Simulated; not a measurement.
**MnCrSe3: a trial structure relaxed**

Where does this trial cell of MnCrSe3 go when cell and atoms are let free?

Computed with an electronic-structure code (DFT PBE, scalar-relativistic, plane waves, PAW, unless a step's input says otherwise).

### 1 Starting point

Symmetry: Pm-3m, No. 221, cubic system. Conventional cell: a = 4.546 Å, b = 4.546 Å, c = 4.546 Å, α = 90.00°, β = 90.00°, γ = 90.00°. Mn (site symmetry m-3m) is surrounded by 12 Se at 3.21 Å. Cr (site symmetry m-3m) is surrounded by 6 Se at 2.27 Å. Around Se (site symmetry 4/mmm) lie 2 Cr at 2.27 Å and 4 Mn at 3.21 Å.

Coordinates:

```xyz
5
Lattice="4.5461 0.0000 0.0000 0.0000 4.5461 0.0000 0.0000 0.0000 4.5461" Properties=species:S:1:pos:R:3 pbc="T T T"
Mn    2.2730    2.2730    2.2730
Cr    0.0000    0.0000    0.0000
Se    2.2730    0.0000    0.0000
Se    0.0000    2.2730    0.0000
Se    0.0000    0.0000    2.2730
```

Recipe of the guess: species swapped into a database cell of RbCuBr3 (Pm-3m, No. 221), with Mn on the Rb sites, Cr on the Cu sites and Se on the Br sites. Its size is a rough estimate.

### 2 Probe: one point on a coarse mesh

The input, input.yaml:

```yaml
crystal:
  lattice:
    - [4.54609335, 0.0, 0.0]
    - [0.0, 4.54609335, 0.0]
    - [0.0, 0.0, 4.54609335]
  atoms:
    - { symbol: Mn, position: [0.5, 0.5, 0.5], spin: -4.0 }
    - { symbol: Cr, position: [0.0, 0.0, 0.0], spin: -3.0 }
    - { symbol: Se, position: [0.5, 0.0, 0.0] }
    - { symbol: Se, position: [0.0, 0.5, 0.0] }
    - { symbol: Se, position: [0.0, 0.0, 0.5] }
basis:
  ecutwfc: 420
kpoints:
  mp_grid: { grid: [4, 4, 4] }
hamiltonian:
  xc: pbe
scf:
  occupations: { method: gaussian, width: 0.1 }
  lower_state_search: "off"
output:
  forces: true
  stress: true
  eigenvalues: true
  populations: true
magnetization:
  spin_polarized: true
```

Run with:

```sh
dft run input.yaml --threads 1 --pin off --max-ram 2048MiB --backend cpu --events-out ev --progress --plain --runs-dir out
```

The log of the run (excerpt; [...] marks lines left out):

```text
[...]
SCF converged after 15 iterations
Magnetization: -6.9513 μB (35.0244 up, 41.9756 down)
Absolute magnetization: 7.0722 μB (∫|ρ↑−ρ↓|, with the PAW one-centre terms)
Spin contamination: 0.2012 ħ² per cell (⟨S²⟩ above its minimum at these occupations)
Per-site moments (μB) at R_I (Å): [(-4.673836954781515, 1.3260115422229781), (-1.7959277342892104, 0.9376317534374999), (0.004100824416652493, 0.9376317534374999), (0.004100824416652835, 0.9376317534374999), (0.004100824416653728, 0.9376317534374999)]
Free energy (F): -23681.443977 eV
[...]
E sigma→0 (E₀):  -23681.434202 eV
Entropy (-TS):   -0.019551 eV (-3.910 meV/atom)
Fermi energy:    12.109633 eV
[...]
  atom   2  Cr    -0.00000000    -0.00000000    -0.00000000
  atom   3  Se    -0.00000000    -0.00000000     0.00000000
  atom   4  Se    -0.00000000     0.00000000    -0.00000000
  atom   5  Se    -0.00000000     0.00000000     0.00000000
[...]
--- Stress (GPa, compression-positive) ---
       16.169371       0.000000      -0.000000
       -0.000000      16.169371       0.000000
        0.000000       0.000000      16.169371
  P = ⅓ Tr σ = 16.1694 GPa (161.694 kbar)
--- Band table (eV; the first three rows and the last of 20) ---
[...]
--- Löwdin populations: 5 sites ---
  site symbol       q [e]    m [muB]
     0     Mn     14.0281    -4.8423
     1     Cr     13.7177    -1.9814
     2     Se     16.3153    -0.0168
     3     Se     16.3153    -0.0168
     4     Se     16.3153    -0.0168
  spilling = 0.004006 (of n_electrons = 77.000000)
```

Run time: 11 s. Hardware: 1 thread of Arm Neoverse V1, shared host; peak memory 0.41 GiB.

By site:

```csv
atom,moment in the atom's sphere (μB),Löwdin electrons
Mn1,-4.67,14.03
Cr2,-1.80,13.72
Se3,0.00,16.32
Se4,0.00,16.32
Se5,0.00,16.32
```

The Löwdin counts miss 0.31 of the 77 electrons, which the atomic orbitals do not span, so they are no charges.

Read-out: pressure 16.2 GPa, largest force 0.00 eV/Å, gap on this mesh none (metal). A guess like this is first relaxed loosely on the coarse mesh.

### 3 A loose first relaxation

Edit input.yaml of step 2 so:

```diff
@@ -27 +27,6 @@
   spin_polarized: true
+relax:
+  adjacent_minimum: "off"
+  f_tol: 0.04
+  max_steps: 70
+  cell: { stress_tol: 0.4 }
```

Run with:

```sh
dft run input.yaml --threads 1 --pin off --max-ram 2048MiB --backend cpu --events-out ev --progress --plain --runs-dir out
```

The log of the run:

```text
Warning: RAYON_NUM_THREADS=1 ignored (pool sized by the plan → 1); use --threads N
Engine: dft, aarch64-unknown-linux-gnu
Pseudopotentials: kind: paw
Pseudopotential: Mn, paw, valence charge 15, recommended cutoff 420 eV (normal), Mn.paw
Pseudopotential: Cr, paw, valence charge 14, recommended cutoff 420 eV (normal), Cr.paw
Pseudopotential: Se, paw, valence charge 16, recommended cutoff 420 eV (normal), Se.paw
Functional definition: PBE
  parameter kappa = 0.804
  parameter beta = 0.06672455060314922
  exchange = pbe_x(kappa = kappa, mu = beta*pi^2/3)
  correlation = pbe_c(beta = beta)
Crystal: 5 atoms, lattice volume = 93.954 Å³
Basis set: ecut = 420 eV, 1839 PW (Γ), exchange–correlation on 64×64×64 points (8 copies of the dense FFT grid, shifted against one another)
Bands: 51, of which v1, the nominal top of the filled ones, is band 39 counted from 1 (38 counted from 0)
Symmetry: 48 space group operations
Space group: Pm-3m (ITA 221), of the structure as read, at distance tolerance 4.5e-5 Å
Magnetic group: BNS 221.92 (UNI 1594), of the structure as read, at distance tolerance 4.5e-5 Å
k-points: 10 of 64
Non-local potential: Mn, projectors of the file, l = 0: 3, l = 1: 2, l = 2: 3, l = 3: 1
Non-local potential: Cr, projectors of the file, l = 0: 3, l = 1: 2, l = 2: 3, l = 3: 1
Non-local potential: Se, projectors of the file, l = 0: 2, l = 1: 2, l = 2: 3, l = 3: 1
PAW form: soft (Blöchl's): semilocal exchange-correlation on the pseudo side does not see the compensation charge
PAW one-centre angular grid: Mn, 590 points (default); XC on 64 Gauss nodes
PAW one-centre angular grid: Cr, 590 points (default); XC on 64 Gauss nodes
PAW one-centre angular grid: Se, 590 points (default); XC on 64 Gauss nodes
Initial density: superposition of atomic densities (chi_scale 0.1, normalization cell, long waves kept (reshape's long-wave potential 0.01 eV rms))
Starting moments: Σ|m| = 7 μB on 2 of 5 sites
Initial wavefunctions: pseudopotential atomic-orbital guess
Functional: x = pbe(κ = 0.804, μ = 0.2195149727645171), c = pbe(β = 0.06672455060314922)
SCF iter   1: F=—  HF=-23697.757734 eV  |F-HF|=—  |Δ(HF+E_count)|=         —  Δρ=3.46e-1 (↑3.46e-1 ↓1.10e-1)  dr2=2.27e2  dr2_m=1.63e1  M=-1.301 μB ∫|m|=2.203 μB  β_m=0.30  ethr=3.10e-3  ⟨swp⟩=5.7  Hψ=3358  notcnv=0  defer=3
preconditioner: auto → Kerker (q_TF=auto, 2.639 Å⁻¹)  [metal: Δε(μ)=0.069 eV  Ē_g=9.554 eV  σ=0.100 eV  W_gap=0.35  n_scr=26 (ndim 8)  ℏωp=21.3 eV  f_vac=0.000  D(μ)=3.56/eV (n_scr^D=26)]
spin=Collinear: Kerker preconditioning applied to the charge; magnetization (m = ρ↑ − ρ↓) channel mixes plain (no charge-response kernel on spin).
SCF iter   2: F=—  HF=-23692.261902 eV  |F-HF|=—  |Δ(HF+E_count)|=    5.50e0  Δρ=3.34e-1 (↑2.08e-1 ↓3.34e-1)  dr2=3.01e2  dr2_m=1.63e1  M=-0.828 μB ∫|m|=1.731 μB  β_m=0.30  ethr=3.10e-3  ⟨swp⟩=4.0  Hψ=2653  notcnv=0  defer=87
SCF iter   3: F=—  HF=-23681.865202 eV  |F-HF|=—  |Δ(HF+E_count)|=    1.04e1  Δρ=8.25e-2 (↑2.55e-2 ↓8.25e-2)  dr2=9.02e0  dr2_m=1.42e0  M=-6.005 μB ∫|m|=6.262 μB  β_m=0.30  ethr=3.10e-3  ⟨swp⟩=3.8  Hψ=2375  notcnv=0  defer=88
Mixer restart at iter 3: flushing history
spin-set hold released at iteration 3 (the charge has settled, or the pull on large starting moments outlasts its swing): the magnetisation degrees of freedom join the quasi-Newton model from the next iteration; the mixer history was flushed
SCF iter   4: F=—  HF=-23681.584944 eV  |F-HF|=—  |Δ(HF+E_count)|=   2.80e-1  Δρ=5.18e-2 (↑5.18e-2 ↓3.46e-2)  dr2=5.14e0  dr2_m=7.63e-1  M=-7.009 μB ∫|m|=7.432 μB  β_m=0.27  ethr=3.10e-3  ⟨swp⟩=3.0  Hψ=1768  notcnv=0  defer=83
SCF iter   5: F=—  HF=-23681.266716 eV  |F-HF|=—  |Δ(HF+E_count)|=   3.18e-1  Δρ=3.20e-2 (↑3.20e-2 ↓2.98e-2)  dr2=3.45e-1  dr2_m=6.90e-1  M=-6.817 μB ∫|m|=7.032 μB  β_m=0.25  ethr=3.10e-3  ⟨swp⟩=2.2  Hψ=1323  notcnv=0  defer=78
SCF iter   6: F=—  HF=-23681.364466 eV  |F-HF|=—  |Δ(HF+E_count)|=   9.78e-2  Δρ=2.18e-2 (↑2.18e-2 ↓1.64e-2)  dr2=1.58e-1  dr2_m=2.78e-1  M=-6.917 μB ∫|m|=7.119 μB  β_m=0.61  ethr=4.47e-4  ⟨swp⟩=2.2  Hψ=1374  notcnv=0  defer=78
SCF iter   7: F=—  HF=-23681.453410 eV  |F-HF|=—  |Δ(HF+E_count)|=   8.89e-2  Δρ=7.36e-3 (↑4.85e-3 ↓7.36e-3)  dr2=8.17e-2  dr2_m=1.24e-2  M=-6.960 μB ∫|m|=7.109 μB  β_m=0.54  ethr=2.05e-4  ⟨swp⟩=2.5  Hψ=1528  notcnv=0  defer=78
SCF iter   8: F=—  HF=-23681.441903 eV  |F-HF|=—  |Δ(HF+E_count)|=   1.15e-2  Δρ=2.55e-3 (↑2.55e-3 ↓2.29e-3)  dr2=4.23e-3  dr2_m=4.26e-3  M=-6.960 μB ∫|m|=7.101 μB  β_m=0.77  ethr=1.06e-4  ⟨swp⟩=2.2  Hψ=1533  notcnv=0  defer=78
SCF iter   9: F=—  HF=-23681.443323 eV  |F-HF|=—  |Δ(HF+E_count)|=   1.42e-3  Δρ=7.19e-4 (↑3.66e-4 ↓7.19e-4)  dr2=5.37e-4  dr2_m=1.64e-4  M=-6.948 μB ∫|m|=7.076 μB  β_m=0.80  ethr=5.49e-6  ⟨swp⟩=2.0  Hψ=1245  notcnv=0  defer=78
SCF iter  10: F=—  HF=-23681.443429 eV  |F-HF|=—  |Δ(HF+E_count)|=   1.05e-4  Δρ=1.80e-4 (↑1.80e-4 ↓1.78e-4)  dr2=1.05e-4  dr2_m=7.44e-6  M=-6.950 μB ∫|m|=7.074 μB  β_m=0.90  ethr=6.98e-7  ⟨swp⟩=2.3  Hψ=1349  notcnv=0  defer=78
SCF iter  11: F=—  HF=-23681.443458 eV  |F-HF|=—  |Δ(HF+E_count)|=   2.98e-5  Δρ=1.16e-4 (↑6.25e-5 ↓1.16e-4)  dr2=3.82e-5  dr2_m=1.63e-6  M=-6.952 μB ∫|m|=7.074 μB  β_m=0.79  ethr=1.37e-7  ⟨swp⟩=2.1  Hψ=1641  notcnv=0  defer=78
SCF iter  12: F=—  HF=-23681.443977 eV  |F-HF|=—  |Δ(HF+E_count)|=   5.18e-4  Δρ=7.11e-5 (↑3.93e-5 ↓7.11e-5)  dr2=1.22e-5  dr2_m=8.47e-7  M=-6.952 μB ∫|m|=7.074 μB  β_m=0.89  ethr=4.97e-8  ⟨swp⟩=2.0  Hψ=1612  notcnv=0  defer=78
SCF iter  13: F=—  HF=-23681.443977 eV  |F-HF|=—  |Δ(HF+E_count)|=   3.18e-7  Δρ=1.05e-5 (↑8.27e-6 ↓1.05e-5)  dr2=1.69e-7  dr2_m=4.34e-8  M=-6.951 μB ∫|m|=7.073 μB  β_m=0.95  ethr=1.58e-8  ⟨swp⟩=1.6  Hψ=994  notcnv=0  defer=78
SCF iter  14: F=—  HF=-23681.443977 eV  |F-HF|=—  |Δ(HF+E_count)|=   1.25e-7  Δρ=1.20e-5 (↑3.78e-6 ↓1.20e-5)  dr2=2.67e-7  dr2_m=2.10e-8  M=-6.951 μB ∫|m|=7.074 μB  β_m=0.95  ethr=1.30e-10  ⟨swp⟩=9.6  Hψ=4147  notcnv=0
SCF iter  15: F=-23681.443977 eV  HF=-23681.443977 eV  |F-HF|=9.25e-9  |Δ(HF+E_count)|=   1.02e-8  Δρ=2.14e-6 (↑1.38e-6 ↓2.14e-6)  dr2=9.76e-9  dr2_m=6.04e-10  M=-6.951 μB ∫|m|=7.074 μB  ethr=1.30e-10  ⟨swp⟩=2.3  Hψ=2915  notcnv=0
SCF 1 converged in 15 iterations: F = -23681.443977 eV  dr2 = 9.76e-9
relax step   1: F+E_penalty+E_count = -23681.44397720 eV  Δ(F+E_penalty+E_count) = +0.000e0 eV  max|allowed force component| = 3.204e-29 eV/Å  Δτ_max = 0.0000 Å  P = +16.169 GPa  Ω = 93.954 Å³  (15 SCF iters, dr2 threshold 1.00e-7 eV, accepted)
[... 22 lines left out ...]
relax step   2: F+E_penalty+E_count = -23682.19371528 eV  Δ(F+E_penalty+E_count) = -7.497e-1 eV  max|allowed force component| = 4.109e-29 eV/Å  Δτ_max = 0.0000 Å  P = +3.465 GPa  Ω = 107.929 Å³  energy of the carried Pulay correction = -3.280e-3 eV  (12 SCF iters, dr2 threshold 5.00e-7 eV, accepted)
[... 15 lines left out ...]
relax step   3: F+E_penalty+E_count = -23682.25124154 eV  Δ(F+E_penalty+E_count) = -5.753e-2 eV  max|allowed force component| = 1.451e-29 eV/Å  Δτ_max = 0.0000 Å  P = +0.696 GPa  Ω = 112.486 Å³  energy of the carried Pulay correction = -4.254e-3 eV  (9 SCF iters, dr2 threshold 5.00e-7 eV, accepted)
[... 14 lines left out ...]
relax step   4: F+E_penalty+E_count = -23682.25368202 eV  Δ(F+E_penalty+E_count) = -2.440e-3 eV  max|allowed force component| = 2.995e-29 eV/Å  Δτ_max = 0.0000 Å  P = -0.042 GPa  Ω = 113.832 Å³  energy of the carried Pulay correction = -4.534e-3 eV  (9 SCF iters, dr2 threshold 5.00e-7 eV, accepted)
[... 16 lines left out ...]
relax step   5: F+E_penalty+E_count = -23682.26443073 eV  Δ(F+E_penalty+E_count) = -1.075e-2 eV  max|allowed force component| = 1.662e-29 eV/Å  Δτ_max = 0.0000 Å  P = +0.138 GPa  Ω = 113.832 Å³  stress off target by 1.38e-1 GPa  SCF on the basis re-selected at this cell (its energy is not comparable with the rows above)  (10 SCF iters)
basis re-selected at this cell: Δ(F+E_penalty+E_count) = -1.075e-2 eV, ΔP = +0.180 GPa vs the last step (what re-selecting the basis moved, of the pressure what is left beyond the Pulay correction that the steps carried, after the strain that the cell walked since its last selection, with what the two solves' SCF thresholds leave and, on support functions, any second-order correction that the steps lacked; it is no measure of the basis error at this ecutwfc). The dense FFT grid was sized anew with the basis: this SCF ran on 36×36×36 points, the steps before it on 32×32×32, so part of this shift can come from that change (see relax.cell in the input reference). This SCF's stress stands 1.38e-1 GPa from its target on what of the cell is left free (relax.cell.stress_tol is 4.00e-1 GPa) and its largest allowed force component is 1.66e-29 eV/Å (relax.f_tol is 4.00e-2 eV/Å): within both
SCF converged after 10 iterations
Magnetization: -7.3743 μB (34.8129 up, 42.1871 down)
Absolute magnetization: 8.1021 μB (∫|ρ↑−ρ↓|, with the PAW one-centre terms)
Spin contamination: 0.4202 ħ² per cell (⟨S²⟩ above its minimum at these occupations)
Per-site moments (μB) at R_I (Å): [(-4.798483510110757, 1.4136144687523524), (-2.4965735926184713, 0.9995763768382073), (0.0846249564801024, 0.9995763768382073), (0.08462495648010328, 0.9995763768382073), (0.08462495648010271, 0.9995763768382073)]
Free energy (F): -23682.264431 eV
Harris-Foulkes:  -23682.264431 eV  (|F-HF|=3.82e-10)
Internal energy: -23682.231545 eV  (E = F + TS)
E sigma→0 (E₀):  -23682.247988 eV
Entropy (-TS):   -0.032886 eV (-6.577 meV/atom)
Fermi energy:    8.958920 eV
--- Per-component energies (eV) ---
  E_band       = -1732.314093
  E_kinetic    = 993.564113
  E_local      = -11526.521430  (includes V_loc(G=0)·N_el)
  E_nonlocal   = -1449.584324
  E_hartree    = 5379.120634
  E_xc         = -559.165196
  E_vxc        = -608.953411  (∫ρ·V_xc dr)
  E_paw        = -8240.618355  (= ΣΔE_a)
  E_vpaw       = 100.940558  (= ΣTr[D̂ρ^β])
  E_aug_tail   = -0.001339  (compensation charges beyond the density's cutoff)
  E_ewald      = -8279.025648
  E_smearing   = -0.032886  (= −TS)
  E_closure    = -0.000000  (closes the sum)
  Σ components = -23682.264431   (vs F -23682.264431, Δ=0.00e0)
--- Forces (eV/Å), atoms counted from 1 ---
  atom   1  Mn    -0.00000000     0.00000000     0.00000000
  atom   2  Cr    -0.00000000     0.00000000    -0.00000000
  atom   3  Se     0.00000000    -0.00000000     0.00000000
  atom   4  Se     0.00000000    -0.00000000    -0.00000000
  atom   5  Se    -0.00000000     0.00000000    -0.00000000
  max |Σ_I F_I| component: 2.21e-29 eV/Å
--- Stress (GPa, compression-positive) ---
        0.137784      -0.000000       0.000000
       -0.000000       0.137784       0.000000
        0.000000       0.000000       0.137784
  P = ⅓ Tr σ = 0.1378 GPa (1.378 kbar)
--- Band table (eV; the first three rows and the last of 20) ---
  k-point 0 ↑: bands = ["-68.7747", "-61.1380", "-38.4748", "-38.4741", "-38.4741", "-38.4639", "-38.4639", "-38.4639", "-38.4609", "-38.4609", "-38.4609", "-38.4609", "-38.4609", "-38.4600", "-38.4600", "-38.4600", "-38.4591", "-37.6035", "-37.6035", "-37.6035", "-32.5662", "-32.5662", "-32.5662", "-5.0288", "-3.1566", "-3.1566", "4.5904", "4.5904", "4.5904", "7.9134", "7.9134", "7.9134", "8.7417", "8.7417", "8.7417", "9.2112", "9.2112", "9.2112", "9.2440", "9.4281", "9.4281", "9.9110", "9.9110", "9.9110", "10.3411", "10.3411", "14.3401", "15.1848", "15.1848", "17.0953", "17.0953"]
[... 3 lines left out ...]
--- Relaxed structure (4 steps of the walk, 4 accepted, 1 SCFs on fresh bases) ---
  F+E_penalty+E_count = -23682.26443073 eV   max|allowed force component| = 1.662e-29 eV/Å   (the final SCF, on the basis selected at the relaxed cell)
  cell:  # Å, volume = 113.8324 Å³
    - [4.8464309180034295, -1.2277803395468629e-33, -6.419766481290786e-35]
    - [-1.2277803395468629e-33, 4.8464309180034295, 0.0]
    - [-6.419766481290786e-35, 0.0, 4.8464309180034295]
  atoms:
    - { symbol: Mn, position: [0.5, 0.5, 0.5] }
    - { symbol: Cr, position: [-5.083740599544758e-35, -1.8181433394103357e-35, 2.118225249812057e-36] }
    - { symbol: Se, position: [0.5, 1.888750847746051e-35, 8.296382228408744e-36] }
    - { symbol: Se, position: [-1.214449143222838e-34, 0.5, 1.0061569936580371e-35] }
    - { symbol: Se, position: [-1.2144491432227418e-34, -1.3768464123691144e-35, 0.5] }
--- Löwdin populations: 5 sites ---
  site symbol       q [e]    m [muB]
     0     Mn     13.9634    -4.9366
     1     Cr     13.4720    -2.7550
     2     Se     16.4308     0.1323
     3     Se     16.4308     0.1323
     4     Se     16.4308     0.1323
  spilling = 0.003534 (of n_electrons = 77.000000)
```

It took 47 s on 1 thread of Arm Neoverse V1, shared host; peak memory 0.48 GiB.

Step by step:

| step | E - E(step 1) (eV/cell) | largest force component (eV/Å) | pressure (GPa) | volume (Å³) |
| --- | --- | --- | --- | --- |
| 1 | 0.0000 | 0.0000 | 16.17 | 93.95 |
| 2 | -0.7497 | 0.0000 | 3.47 | 107.93 |
| 3 | -0.8073 | 0.0000 | 0.70 | 112.49 |
| 4 | -0.8097 | 0.0000 | -0.04 | 113.83 |
| 5 | -0.8205 | 0.0000 | 0.14 | 113.83 |

Step 1 is the start. Step 5 repeats the geometry before it on a plane-wave basis chosen anew for that cell, so its energy need not be comparable with the rows above.

|  | before | after | change |
| --- | --- | --- | --- |
| a (Å) | 4.546 | 4.846 | +6.6 % |
| b (Å) | 4.546 | 4.846 | +6.6 % |
| c (Å) | 4.546 | 4.846 | +6.6 % |
| volume (Å³/atom) | 18.79 | 22.77 | +21.2 % |
| shortest distance (Å) | 2.273 | 2.423 | +6.6 % |
| space group (0.01 Å) | Pm-3m | Pm-3m | same |

Forces and stress were held to the start's 48 operations: a distortion of lower symmetry was not tested.

By site:

```csv
atom,moment in the atom's sphere (μB),Löwdin electrons
Mn1,-4.80,13.96
Cr2,-2.50,13.47
Se3,0.08,16.43
Se4,0.08,16.43
Se5,0.08,16.43
```

The Löwdin counts miss 0.27 of the 77 electrons, which the atomic orbitals do not span, so they are no charges.

(Continued in part 2 of 3.)
